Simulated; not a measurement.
Program: an electronic-structure code.

Input file:

```yaml
accuracy: low
crystal:
  lattice:
    - [5.731698, 0.0, 0.0]
    - [0.0, 5.731698, 0.0]
    - [0.0, 0.0, 11.33221]
  atoms:
    - { symbol: Zn, position: [-0.02490966, 0.44975435, 0.23670532] }
    - { symbol: Si, position: [-0.04284112, -0.05306605, 0.48405126] }
    - { symbol: Cu, position: [-0.06058831, -0.02755994, -0.00889028] }
    - { symbol: Cu, position: [0.47186555, -0.06977918, 0.25712549] }
    - { symbol: Se, position: [0.21111611, 0.24463342, 0.88257228] }
    - { symbol: Se, position: [0.18108752, 0.18550841, 0.37186802] }
    - { symbol: Se, position: [0.77465753, 0.23226867, 0.61552769] }
    - { symbol: Se, position: [0.69875103, 0.18341534, 0.13339576] }
    - { symbol: Zn, position: [0.46219349, 0.00908282, 0.72591147] }
    - { symbol: Si, position: [0.45161422, 0.47501886, -0.00039048] }
    - { symbol: Cu, position: [0.51419876, 0.51425945, 0.52940158] }
    - { symbol: Se, position: [0.74402028, 0.69611894, 0.37311925] }
    - { symbol: Se, position: [0.68923126, 0.68648757, 0.86374741] }
    - { symbol: Se, position: [0.21512546, 0.69848856, 0.11574635] }
    - { symbol: Se, position: [0.19818751, 0.75798107, 0.61877088] }
total_charge: -1
basis:
  ecutwfc: 420.0
kpoints:
  mp_grid: { grid: [2, 2, 1] }
hamiltonian:
  xc: pbesol
scf:
  occupations: { method: fermi_dirac, width: 0.05 }
  lower_state_search: "off"
  max_iter: 92
md:
  timestep: 2
  n_steps: 25
  ensemble: nvt_langevin
  temperature: 800.0
  initial_velocities: maxwell_boltzmann
  seed: 938810
  pressure: 1.0
```

Run as:

```bash
$ dft run input.yaml --threads 2 --pin off --max-ram 5120MiB --backend cpu --events-out ev --progress --plain --runs-dir out
```

What does the program answer?

The input was rejected before any iteration.

```
Error: invalid value for `md.pressure`: only applies to ensemble: npt_langevin — drop it or switch ensemble
```

Time and hardware: the PBEsol dynamics run behind this (15 atoms in its input) lasted 0.02 s of wall time on 2 threads of Arm Neoverse V1. The host was shared, so the time is rough. The program was a development build.
